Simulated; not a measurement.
Crystal: Mg5Ge.

```
CELL_PARAMETERS angstrom
0.00000 4.09676 4.09676
4.09676 0.00000 4.09676
4.09676 4.09676 0.00000
ATOMIC_POSITIONS crystal
Ge 0.00000 0.00000 0.00000
Mg 0.62516 0.12451 0.62516
Mg 0.62516 0.62516 0.12451
Mg 0.62516 0.62516 0.62516
Mg 0.12451 0.62516 0.62516
Mg 0.25000 0.25000 0.25000
```

The cell comes from a database or a generator and needn't be the stable form of this composition.

* Program: an electronic-structure code
* Task: single point
* Functional: PBE
* Potentials or basis: built-in PAW
* Cutoff: 420 eV (not typed: the program's choice for these potentials)
* k mesh: 6 × 6 × 6
* Occupations: fermi-dirac, width 0.05 eV
* Spin: no spin polarisation

On this cell: pressure -0.1 GPa; largest force 0.057 eV/Å; band gap on the k mesh none (metal or under the smearing width).

The same run follows on a disturbed copy (atoms moved at random, drawn with an rms of 0.05 Å):

```
CELL_PARAMETERS angstrom
0.00000 4.09676 4.09676
4.09676 0.00000 4.09676
4.09676 4.09676 0.00000
ATOMIC_POSITIONS crystal
Ge 0.00319 0.99937 0.00207
Mg 0.62927 0.12205 0.61628
Mg 0.62351 0.62362 0.12612
Mg 0.62245 0.62699 0.61784
Mg 0.11664 0.62976 0.62813
Mg 0.25326 0.24634 0.25525
```

**Question.** What does the disturbed cell give?

**Answer.** The energy (extrapolated to zero smearing) moves by +2.3 meV/atom; pressure 0.0 GPa; largest force 0.298 eV/Å; band gap on the k mesh none (metal or under the smearing width).

Forces on the atoms (eV/Å):
```
Ge   0.000 -0.005 -0.013
Mg   0.196 -0.090 -0.007
Mg  -0.019 -0.146 -0.019
Mg   0.064  0.129 -0.028
Mg  -0.225  0.182  0.072
Mg  -0.017 -0.070 -0.004
```

Stress tensor (GPa, compression positive):
```
-0.11 -0.03  0.05
-0.03  0.03  0.01
 0.05  0.01 -0.06
```

Time and hardware: of two timed runs behind this (PBE single point; inputs of 6 atoms), the shorter needed 7.6 s of wall time and the longer 54 s, on 2 threads of Intel Xeon at 2.5 GHz (Skylake/Cascade Lake). Launch command: `dft run input.yaml --threads 2 --pin off --max-ram 5120MiB --backend cpu --events-out ev --progress --plain --runs-dir out`. The hosts were shared, so the times are rough. The program was a development build.
